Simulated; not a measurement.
# CHGeSi (quartet): PBE, r2SCAN, PBE0, B3LYP over vertical spin and charge gaps and displaced geometries, cc-pVDZ

Aim: run CHGeSi (quartet) with these functionals over vertical spin and charge gaps and displaced geometries, and hold them against the top wave-function level at the same points.

Method: cc-pVDZ, all electrons in the functionals; program: unnamed code, Gaussian basis.

The runs, in order: PBE, r2SCAN, PBE0, B3LYP, at charge 0, quartet; charge 0, doublet; charge 0, sextet; charge 1, triplet; charge 1, quintet; displaced geometry v1; displaced geometry v2.

22 further runs of the same task are left out: 7 that didn't finish, 15 set aside as unsound or not needed. Runs told in other sessions of the task aren't counted.

**1. The system**

The geometry is a PBE0/def2-TZVP stationary point (not a proven minimum). No spin-orbit coupling is included. The filled d shell of Ge may be among the frozen orbitals whatever the setting's name suggests.

4 atoms, charge 0, spin multiplicity 4.

Atoms are counted from 1 here; the program's logs count them from 0.

Bond lengths: C1–Si2 1.737 Å, Si2–Ge3 2.247 Å, Si2–H4 1.700 Å, Ge3–H4 1.787 Å. Angles: C1–Si2–Ge3 161.9°, C1–Si2–H4 110.3°, Ge3–Si2–H4 51.6°, Si2–Ge3–H4 48.2°, Si2–H4–Ge3 80.2°.

No dispersion term is added. B3LYP takes the VWN-RPA correlation.

The geometry shown and the zero of energy belong to the point charge 0, quartet. The yardstick, UCCSD(T), and other wave-function levels (R restricted, U unrestricted, valence and pair active spaces) come from earlier runs.

**2. PBE, charge 0, quartet**

File in.yaml:

```yaml
crystal:
  periodic: [false, false, false]
  atoms:
    - {symbol: C, position_ang: [0.000000, 0.201284, 2.951795]}
    - {symbol: Si, position_ang: [0.000000, -0.185302, 1.258644]}
    - {symbol: Ge, position_ang: [0.000000, 0.021187, -0.979275]}
    - {symbol: H, position_ang: [0.000000, 1.237918, 0.329124]}
basis:
  gaussian: {orbitals: cc-pVDZ}
magnetization: {spin_polarized: true, initial_magnetization: 3}
hamiltonian: {xc: {name: PBE}}
output: {orbitals: {seedname: orbitals}}
```

Started as:

```sh
$ dft run in.yaml --threads 1 --pin off --events-out ev --progress --plain --max-ram 2393MiB
```

Output, shortened:

```text
Functional definition: PBE
  name "PBE"
  cite "Perdew, Burke & Ernzerhof, Phys. Rev. Lett. 77, 3865 (1996) doi:10.1103/PhysRevLett.77.3865"
  parent pbe
[...]
851 factors; their error is unknown
[...]
mean field -65427.50507825 eV, -2404.4164632699 hartree, gradient 1.5e-5 eV, S^2 3.801580; 5 other end points of the search recorded, 0 dependent functions left out
reference -65427.50510690 eV, -2404.4164643227 hartree; 28, 25 occupied and 36, 39 virtual orbitals, 851 factors
Total energy: -65427.50510690 eV, -2404.4164643227 hartree
```

Run time: 7.5 s. Hardware: 1 thread of Arm Neoverse V1, shared host.

From the report: ⟨S²⟩ of the determinant 3.802 (pure quartet: 3.75).

**3. PBE, charge 0, doublet**

Changes to in.yaml since step 2:

```diff
@@ -9,3 +9,3 @@
   gaussian: {orbitals: cc-pVDZ}
-magnetization: {spin_polarized: true, initial_magnetization: 3}
+magnetization: {spin_polarized: true, initial_magnetization: 1}
 hamiltonian: {xc: {name: PBE}}
```

Launched as before.

Output, shortened:

```text
Functional definition: PBE
  name "PBE"
  cite "Perdew, Burke & Ernzerhof, Phys. Rev. Lett. 77, 3865 (1996) doi:10.1103/PhysRevLett.77.3865"
  parent pbe
[...]
851 factors; their error is unknown
[...]
mean field -65427.99663305 eV, -2404.4345275757 hartree, gradient 1.1e-5 eV, S^2 0.862769; 15 other end points of the search recorded, 0 dependent functions left out
reference -65427.99665963 eV, -2404.4345285523 hartree; 27, 26 occupied and 37, 38 virtual orbitals, 851 factors
Total energy: -65427.99665963 eV, -2404.4345285523 hartree
```

Wall time 21 s (1 thread of Arm Neoverse V1, shared host).

From the report: ⟨S²⟩ of the determinant 0.863 (pure doublet: 0.75).

From charge 0, quartet: -0.492 eV.

**4. PBE, charge 0, sextet**

Changes to in.yaml since step 3:

```diff
@@ -9,3 +9,3 @@
   gaussian: {orbitals: cc-pVDZ}
-magnetization: {spin_polarized: true, initial_magnetization: 1}
+magnetization: {spin_polarized: true, initial_magnetization: 5}
 hamiltonian: {xc: {name: PBE}}
```

Launched as before.

Output, shortened:

```text
Functional definition: PBE
  name "PBE"
  cite "Perdew, Burke & Ernzerhof, Phys. Rev. Lett. 77, 3865 (1996) doi:10.1103/PhysRevLett.77.3865"
  parent pbe
[...]
851 factors; their error is unknown
[...]
mean field -65424.51236175 eV, -2404.3064829669 hartree, gradient 4.4e-6 eV, S^2 8.754984; 9 other end points of the search recorded, 0 dependent functions left out
reference -65424.51239353 eV, -2404.3064841348 hartree; 29, 24 occupied and 35, 40 virtual orbitals, 851 factors
Total energy: -65424.51239353 eV, -2404.3064841348 hartree
```

Wall time 12 s (1 thread of Arm Neoverse V1, shared host).

From the report: ⟨S²⟩ of the determinant 8.755 (pure sextet: 8.75).

From charge 0, quartet: +2.993 eV.

**5. PBE, charge 1, triplet**

Changes to in.yaml since step 4:

```diff
@@ -9,3 +9,4 @@
   gaussian: {orbitals: cc-pVDZ}
-magnetization: {spin_polarized: true, initial_magnetization: 5}
+total_charge: 1
+magnetization: {spin_polarized: true, initial_magnetization: 2}
 hamiltonian: {xc: {name: PBE}}
```

The command is unchanged.

Output, shortened:

```text
Functional definition: PBE
  name "PBE"
  cite "Perdew, Burke & Ernzerhof, Phys. Rev. Lett. 77, 3865 (1996) doi:10.1103/PhysRevLett.77.3865"
  parent pbe
[...]
851 factors; their error is unknown
[...]
mean field -65419.70595718 eV, -2404.1298508570 hartree, gradient 4.1e-5 eV, S^2 2.326663; 12 other end points of the search recorded, 0 dependent functions left out
reference -65419.70598831 eV, -2404.1298520009 hartree; 27, 25 occupied and 37, 39 virtual orbitals, 851 factors
Total energy: -65419.70598831 eV, -2404.1298520009 hartree
```

Run time: 18 s. Hardware: 1 thread of Arm Neoverse V1, shared host.

From the report: ⟨S²⟩ of the determinant 2.327 (pure triplet: 2.00).

From charge 0, quartet: +7.799 eV.

**6. PBE, charge 1, quintet**

Changes to in.yaml since step 5:

```diff
@@ -10,3 +10,3 @@
 total_charge: 1
-magnetization: {spin_polarized: true, initial_magnetization: 2}
+magnetization: {spin_polarized: true, initial_magnetization: 4}
 hamiltonian: {xc: {name: PBE}}
```

Launched as before.

Output, shortened:

```text
Functional definition: PBE
  name "PBE"
  cite "Perdew, Burke & Ernzerhof, Phys. Rev. Lett. 77, 3865 (1996) doi:10.1103/PhysRevLett.77.3865"
  parent pbe
[...]
851 factors; their error is unknown
[...]
mean field -65418.97514895 eV, -2404.1029941500 hartree, gradient 1.0e-5 eV, S^2 6.007226; 0 other end points of the search recorded, 0 dependent functions left out
reference -65418.97518152 eV, -2404.1029953467 hartree; 28, 24 occupied and 36, 40 virtual orbitals, 851 factors
Total energy: -65418.97518152 eV, -2404.1029953467 hartree
```

Run time: 2.3 s. Hardware: 1 thread of Arm Neoverse V1, shared host.

From the report: ⟨S²⟩ of the determinant 6.007 (pure quintet: 6.00).

From charge 0, quartet: +8.530 eV.

**7. PBE, displaced geometry v1**

File in.yaml:

```yaml
crystal:
  periodic: [false, false, false]
  atoms:
    - {symbol: C, position_ang: [-0.029400, 0.177876, 2.989098]}
    - {symbol: Si, position_ang: [-0.030233, -0.224853, 1.284794]}
    - {symbol: Ge, position_ang: [0.017731, 0.040946, -0.995738]}
    - {symbol: H, position_ang: [-0.085046, 1.194863, 0.342463]}
basis:
  gaussian: {orbitals: cc-pVDZ}
magnetization: {spin_polarized: true, initial_magnetization: 3}
hamiltonian: {xc: {name: PBE}}
output: {orbitals: {seedname: orbitals}}
```

Same command.

Output, shortened:

```text
Functional definition: PBE
  name "PBE"
  cite "Perdew, Burke & Ernzerhof, Phys. Rev. Lett. 77, 3865 (1996) doi:10.1103/PhysRevLett.77.3865"
  parent pbe
[...]
851 factors; their error is unknown
[...]
mean field -65427.51837720 eV, -2404.4169519971 hartree, gradient 1.2e-5 eV, S^2 3.806665; 5 other end points of the search recorded, 0 dependent functions left out
reference -65427.51840606 eV, -2404.4169530580 hartree; 28, 25 occupied and 36, 39 virtual orbitals, 851 factors
Total energy: -65427.51840606 eV, -2404.4169530580 hartree
```

It took 6 s on 1 thread of Arm Neoverse V1, shared host.

From the report: ⟨S²⟩ of the determinant 3.807 (pure quartet: 3.75).

From charge 0, quartet: -0.013 eV.

**8. PBE, displaced geometry v2**

File in.yaml:

```yaml
crystal:
  periodic: [false, false, false]
  atoms:
    - {symbol: C, position_ang: [0.097117, 0.215278, 2.946561]}
    - {symbol: Si, position_ang: [-0.067757, -0.162934, 1.265004]}
    - {symbol: Ge, position_ang: [0.008863, 0.011131, -0.981096]}
    - {symbol: H, position_ang: [0.091972, 1.172592, 0.345518]}
basis:
  gaussian: {orbitals: cc-pVDZ}
magnetization: {spin_polarized: true, initial_magnetization: 3}
hamiltonian: {xc: {name: PBE}}
output: {orbitals: {seedname: orbitals}}
```

Launched as before.

Output, shortened:

```text
Functional definition: PBE
  name "PBE"
  cite "Perdew, Burke & Ernzerhof, Phys. Rev. Lett. 77, 3865 (1996) doi:10.1103/PhysRevLett.77.3865"
  parent pbe
[...]
851 factors; their error is unknown
[...]
mean field -65427.46340869 eV, -2404.4149319419 hartree, gradient 9.7e-6 eV, S^2 3.803096; 4 other end points of the search recorded, 0 dependent functions left out
reference -65427.46343746 eV, -2404.4149329991 hartree; 28, 25 occupied and 36, 39 virtual orbitals, 851 factors
Total energy: -65427.46343746 eV, -2404.4149329991 hartree
```

It took 4.5 s on 1 thread of Arm Neoverse V1, shared host.

From the report: ⟨S²⟩ of the determinant 3.803 (pure quartet: 3.75).

From charge 0, quartet: +0.042 eV.

**9. r2SCAN, charge 0, quartet**

File in.yaml:

```yaml
crystal:
  periodic: [false, false, false]
  atoms:
    - {symbol: C, position_ang: [0.000000, 0.201284, 2.951795]}
    - {symbol: Si, position_ang: [0.000000, -0.185302, 1.258644]}
    - {symbol: Ge, position_ang: [0.000000, 0.021187, -0.979275]}
    - {symbol: H, position_ang: [0.000000, 1.237918, 0.329124]}
basis:
  gaussian: {orbitals: cc-pVDZ}
magnetization: {spin_polarized: true, initial_magnetization: 3}
hamiltonian: {xc: {name: r2SCAN}}
```

Launched as before.

Output, shortened:

```text
Functional definition: r2SCAN
  name "r2SCAN"
  cite "Furness, Kaplan, Ning, Perdew & Sun, J. Phys. Chem. Lett. 11, 8208 (2020) doi:10.1021/acs.jpclett.0c02405"
  cite "Furness, Kaplan, Ning, Perdew & Sun, J. Phys. Chem. Lett. 11, 9248 (2020) doi:10.1021/acs.jpclett.0c03077"
  parent r2scan
[...]
851 factors; their error is unknown
[...]
mean field -65439.83612329 eV, -2404.8696208167 hartree, gradient 1.2e-5 eV, S^2 3.875468; 4 other end points of the search recorded, 0 dependent functions left out
reference -65439.83613286 eV, -2404.8696211684 hartree; 28, 25 occupied and 36, 39 virtual orbitals, 851 factors
Total energy: -65439.83613286 eV, -2404.8696211684 hartree
```

Wall time 17 s (1 thread of Arm Neoverse V1, shared host).

From the report: ⟨S²⟩ of the determinant 3.875 (pure quartet: 3.75).

**10. r2SCAN, charge 0, doublet**

Changes to in.yaml since step 9:

```diff
@@ -9,3 +9,3 @@
   gaussian: {orbitals: cc-pVDZ}
-magnetization: {spin_polarized: true, initial_magnetization: 3}
+magnetization: {spin_polarized: true, initial_magnetization: 1}
 hamiltonian: {xc: {name: r2SCAN}}
```

Same command.

Output, shortened:

```text
Functional definition: r2SCAN
  name "r2SCAN"
  cite "Furness, Kaplan, Ning, Perdew & Sun, J. Phys. Chem. Lett. 11, 8208 (2020) doi:10.1021/acs.jpclett.0c02405"
  cite "Furness, Kaplan, Ning, Perdew & Sun, J. Phys. Chem. Lett. 11, 9248 (2020) doi:10.1021/acs.jpclett.0c03077"
  parent r2scan
[...]
851 factors; their error is unknown
[...]
mean field -65440.05334133 eV, -2404.8776034326 hartree, gradient 7.0e-6 eV, S^2 1.104214; 13 other end points of the search recorded, 0 dependent functions left out
reference -65440.05335067 eV, -2404.8776037757 hartree; 27, 26 occupied and 37, 38 virtual orbitals, 851 factors
Total energy: -65440.05335067 eV, -2404.8776037757 hartree
```

Run time: 63 s. Hardware: 1 thread of Arm Neoverse V1, shared host.

From the report: ⟨S²⟩ of the determinant 1.104 (pure doublet: 0.75).

From charge 0, quartet: -0.217 eV.

**11. r2SCAN, charge 0, sextet**

Changes to in.yaml since step 10:

```diff
@@ -9,3 +9,3 @@
   gaussian: {orbitals: cc-pVDZ}
-magnetization: {spin_polarized: true, initial_magnetization: 1}
+magnetization: {spin_polarized: true, initial_magnetization: 5}
 hamiltonian: {xc: {name: r2SCAN}}
```

Launched as before.

Output, shortened:

```text
Functional definition: r2SCAN
  name "r2SCAN"
  cite "Furness, Kaplan, Ning, Perdew & Sun, J. Phys. Chem. Lett. 11, 8208 (2020) doi:10.1021/acs.jpclett.0c02405"
  cite "Furness, Kaplan, Ning, Perdew & Sun, J. Phys. Chem. Lett. 11, 9248 (2020) doi:10.1021/acs.jpclett.0c03077"
  parent r2scan
[...]
851 factors; their error is unknown
[...]
mean field -65436.90124507 eV, -2404.7617660316 hartree, gradient 1.9e-6 eV, S^2 8.761820; 5 other end points of the search recorded, 0 dependent functions left out
reference -65436.90125513 eV, -2404.7617664011 hartree; 29, 24 occupied and 35, 40 virtual orbitals, 851 factors
Total energy: -65436.90125513 eV, -2404.7617664011 hartree
```

Wall time 26 s (1 thread of Arm Neoverse V1, shared host).

From the report: ⟨S²⟩ of the determinant 8.762 (pure sextet: 8.75).

From charge 0, quartet: +2.935 eV.

**12. r2SCAN, charge 1, triplet**

Changes to in.yaml since step 11:

```diff
@@ -9,3 +9,4 @@
   gaussian: {orbitals: cc-pVDZ}
-magnetization: {spin_polarized: true, initial_magnetization: 5}
+total_charge: 1
+magnetization: {spin_polarized: true, initial_magnetization: 2}
 hamiltonian: {xc: {name: r2SCAN}}
```

Launched as before.

Output, shortened:

```text
Functional definition: r2SCAN
  name "r2SCAN"
  cite "Furness, Kaplan, Ning, Perdew & Sun, J. Phys. Chem. Lett. 11, 8208 (2020) doi:10.1021/acs.jpclett.0c02405"
  cite "Furness, Kaplan, Ning, Perdew & Sun, J. Phys. Chem. Lett. 11, 9248 (2020) doi:10.1021/acs.jpclett.0c03077"
  parent r2scan
[...]
851 factors; their error is unknown
[...]
mean field -65431.92832474 eV, -2404.5790145804 hartree, gradient 3.2e-5 eV, S^2 2.568101; 8 other end points of the search recorded, 0 dependent functions left out
reference -65431.92833492 eV, -2404.5790149543 hartree; 27, 25 occupied and 37, 39 virtual orbitals, 851 factors
Total energy: -65431.92833492 eV, -2404.5790149543 hartree
```

Wall time 36 s (1 thread of Arm Neoverse V1, shared host).

From the report: ⟨S²⟩ of the determinant 2.568 (pure triplet: 2.00). The determinant of r2SCAN (⟨S²⟩ 2.57) is far from a pure spin state, so its energy mixes those of several spin states; that is harmless only where they are near-degenerate.

From charge 0, quartet: +7.908 eV.

**13. r2SCAN, charge 1, quintet**

Changes to in.yaml since step 12:

```diff
@@ -10,3 +10,4 @@
 total_charge: 1
-magnetization: {spin_polarized: true, initial_magnetization: 2}
+magnetization: {spin_polarized: true, initial_magnetization: 4}
 hamiltonian: {xc: {name: r2SCAN}}
+output: {forces: true}
```

Launched as before.

Output:

```text
Functional definition: r2SCAN
  name "r2SCAN"
  cite "Furness, Kaplan, Ning, Perdew & Sun, J. Phys. Chem. Lett. 11, 8208 (2020) doi:10.1021/acs.jpclett.0c02405"
  cite "Furness, Kaplan, Ning, Perdew & Sun, J. Phys. Chem. Lett. 11, 9248 (2020) doi:10.1021/acs.jpclett.0c03077"
  parent r2scan
  parameter k0 = 0.174
  parameter k1 = 0.065
  parameter a1 = 4.9479
  exchange = r2scan_x(k0 = k0, k1 = k1, a1 = a1)
  correlation = r2scan_c
851 factors; their error is unknown
mean field evaluation 1: about -65419.4024 eV, gradient 3.8e1 eV
mean field evaluation 2: about -65291.7236 eV, gradient 9.0e1 eV
mean field evaluation 4: about -65430.4768 eV, gradient 9.7e0 eV
mean field evaluation 8: about -65431.3290 eV, gradient 1.9e-1 eV
mean field evaluation 16: about -65431.3197 eV, gradient 7.4e-4 eV
mean field -65431.31972049 eV, -2404.5566487864 hartree, gradient 6.6e-5 eV, S^2 6.015971; 0 other end points of the search recorded, 0 dependent functions left out
the calculation of the forces begins
reference -65431.31973096 eV, -2404.5566491713 hartree; 28, 24 occupied and 36, 40 virtual orbitals, 851 factors
Total energy: -65431.31973096 eV, -2404.5566491713 hartree
Atom 0 at     0.000000     0.201284     2.951795 Å, force    -0.000000     0.532351     2.364122 eV/Å
Atom 1 at     0.000000    -0.185302     1.258644 Å, force     0.000000    -0.589958    -1.407254 eV/Å
Atom 2 at     0.000000     0.021187    -0.979275 Å, force    -0.000000    -0.117247    -1.190986 eV/Å
Atom 3 at     0.000000     1.237918     0.329124 Å, force     0.000000     0.174854     0.234118 eV/Å
Dipole moment:    -0.000000    -0.012477     0.420699 e Å
```

Run time: 7.5 s. Hardware: 1 thread of Arm Neoverse V1, shared host.

From the report: ⟨S²⟩ of the determinant 6.016 (pure quintet: 6.00).

From charge 0, quartet: +8.516 eV.

**14. r2SCAN, displaced geometry v1**

File in.yaml:

```yaml
crystal:
  periodic: [false, false, false]
  atoms:
    - {symbol: C, position_ang: [-0.029400, 0.177876, 2.989098]}
    - {symbol: Si, position_ang: [-0.030233, -0.224853, 1.284794]}
    - {symbol: Ge, position_ang: [0.017731, 0.040946, -0.995738]}
    - {symbol: H, position_ang: [-0.085046, 1.194863, 0.342463]}
basis:
  gaussian: {orbitals: cc-pVDZ}
magnetization: {spin_polarized: true, initial_magnetization: 3}
hamiltonian: {xc: {name: r2SCAN}}
```

Same command.

Output, shortened:

```text
Functional definition: r2SCAN
  name "r2SCAN"
  cite "Furness, Kaplan, Ning, Perdew & Sun, J. Phys. Chem. Lett. 11, 8208 (2020) doi:10.1021/acs.jpclett.0c02405"
  cite "Furness, Kaplan, Ning, Perdew & Sun, J. Phys. Chem. Lett. 11, 9248 (2020) doi:10.1021/acs.jpclett.0c03077"
  parent r2scan
[...]
851 factors; their error is unknown
[...]
mean field -65439.83290370 eV, -2404.8695024993 hartree, gradient 4.6e-6 eV, S^2 3.889293; 3 other end points of the search recorded, 0 dependent functions left out
reference -65439.83291332 eV, -2404.8695028528 hartree; 28, 25 occupied and 36, 39 virtual orbitals, 851 factors
Total energy: -65439.83291332 eV, -2404.8695028528 hartree
```

Wall time 12 s (1 thread of Arm Neoverse V1, shared host).

From the report: ⟨S²⟩ of the determinant 3.889 (pure quartet: 3.75).

From charge 0, quartet: +0.003 eV.

**15. r2SCAN, displaced geometry v2**

File in.yaml:

```yaml
crystal:
  periodic: [false, false, false]
  atoms:
    - {symbol: C, position_ang: [0.097117, 0.215278, 2.946561]}
    - {symbol: Si, position_ang: [-0.067757, -0.162934, 1.265004]}
    - {symbol: Ge, position_ang: [0.008863, 0.011131, -0.981096]}
    - {symbol: H, position_ang: [0.091972, 1.172592, 0.345518]}
basis:
  gaussian: {orbitals: cc-pVDZ}
magnetization: {spin_polarized: true, initial_magnetization: 3}
hamiltonian: {xc: {name: r2SCAN}}
output: {forces: true}
```

Launched as before.

Output:

```text
Functional definition: r2SCAN
  name "r2SCAN"
  cite "Furness, Kaplan, Ning, Perdew & Sun, J. Phys. Chem. Lett. 11, 8208 (2020) doi:10.1021/acs.jpclett.0c02405"
  cite "Furness, Kaplan, Ning, Perdew & Sun, J. Phys. Chem. Lett. 11, 9248 (2020) doi:10.1021/acs.jpclett.0c03077"
  parent r2scan
  parameter k0 = 0.174
  parameter k1 = 0.065
  parameter a1 = 4.9479
  exchange = r2scan_x(k0 = k0, k1 = k1, a1 = a1)
  correlation = r2scan_c
851 factors; their error is unknown
mean field evaluation 1: about -65430.1949 eV, gradient 3.6e1 eV
mean field evaluation 2: about -65322.6889 eV, gradient 9.1e1 eV
mean field evaluation 4: about -65437.9551 eV, gradient 1.4e1 eV
mean field evaluation 8: about -65439.8119 eV, gradient 3.0e-1 eV
mean field evaluation 16: about -65439.8045 eV, gradient 3.9e-3 eV
mean field evaluation 32: about -65439.0076 eV, gradient 6.7e0 eV
mean field -65439.80451231 eV, -2404.8684591347 hartree, gradient 3.1e-5 eV, S^2 3.879770; 3 other end points of the search recorded, 0 dependent functions left out
the calculation of the forces begins
reference -65439.80452189 eV, -2404.8684594866 hartree; 28, 25 occupied and 36, 39 virtual orbitals, 851 factors
Total energy: -65439.80452189 eV, -2404.8684594866 hartree
Atom 0 at     0.097117     0.215278     2.946561 Å, force     0.054967     0.176824     0.694183 eV/Å
Atom 1 at    -0.067757    -0.162934     1.265004 Å, force    -0.110620    -0.704003    -0.380006 eV/Å
Atom 2 at     0.008863     0.011131    -0.981096 Å, force    -0.027350    -0.162699    -0.159703 eV/Å
Atom 3 at     0.091972     1.172592     0.345518 Å, force     0.083003     0.689878    -0.154474 eV/Å
Dipole moment:    -0.005026    -0.022705    -0.276224 e Å
```

It took 12 s on 1 thread of Arm Neoverse V1, shared host.

From the report: ⟨S²⟩ of the determinant 3.880 (pure quartet: 3.75).

From charge 0, quartet: +0.032 eV.

**16. PBE0, charge 0, quartet**

File in.yaml:

```yaml
crystal:
  periodic: [false, false, false]
  atoms:
    - {symbol: C, position_ang: [0.000000, 0.201284, 2.951795]}
    - {symbol: Si, position_ang: [0.000000, -0.185302, 1.258644]}
    - {symbol: Ge, position_ang: [0.000000, 0.021187, -0.979275]}
    - {symbol: H, position_ang: [0.000000, 1.237918, 0.329124]}
basis:
  gaussian: {orbitals: cc-pVDZ}
magnetization: {spin_polarized: true, initial_magnetization: 3}
hamiltonian: {xc: {name: PBE0}}
output: {orbitals: {seedname: orbitals}}
```

Same command.

Output, shortened:

```text
Functional definition: PBE0
  name "PBE0"
  cite "Adamo & Barone, J. Chem. Phys. 110, 6158 (1999) doi:10.1063/1.478522"
  cite "Perdew, Burke & Ernzerhof, Phys. Rev. Lett. 77, 3865 (1996) doi:10.1103/PhysRevLett.77.3865"
  parent pbe
[...]
690 factors; integrals over basis functions are off by at most 1.3e-3 eV
[...]
mean field -65429.53660533 eV, -2404.4911205132 hartree, gradient 2.1e-5 eV, S^2 3.878731; 2 other end points of the search recorded, 0 dependent functions left out
reference -65429.53662689 eV, -2404.4911213055 hartree; 28, 25 occupied and 36, 39 virtual orbitals, 690 factors
Total energy: -65429.53662689 eV, -2404.4911213055 hartree
```

It took 6 s on 1 thread of Arm Neoverse V1, shared host.

From the report: ⟨S²⟩ of the determinant 3.879 (pure quartet: 3.75).

(Part 1 of 3 ends here.)
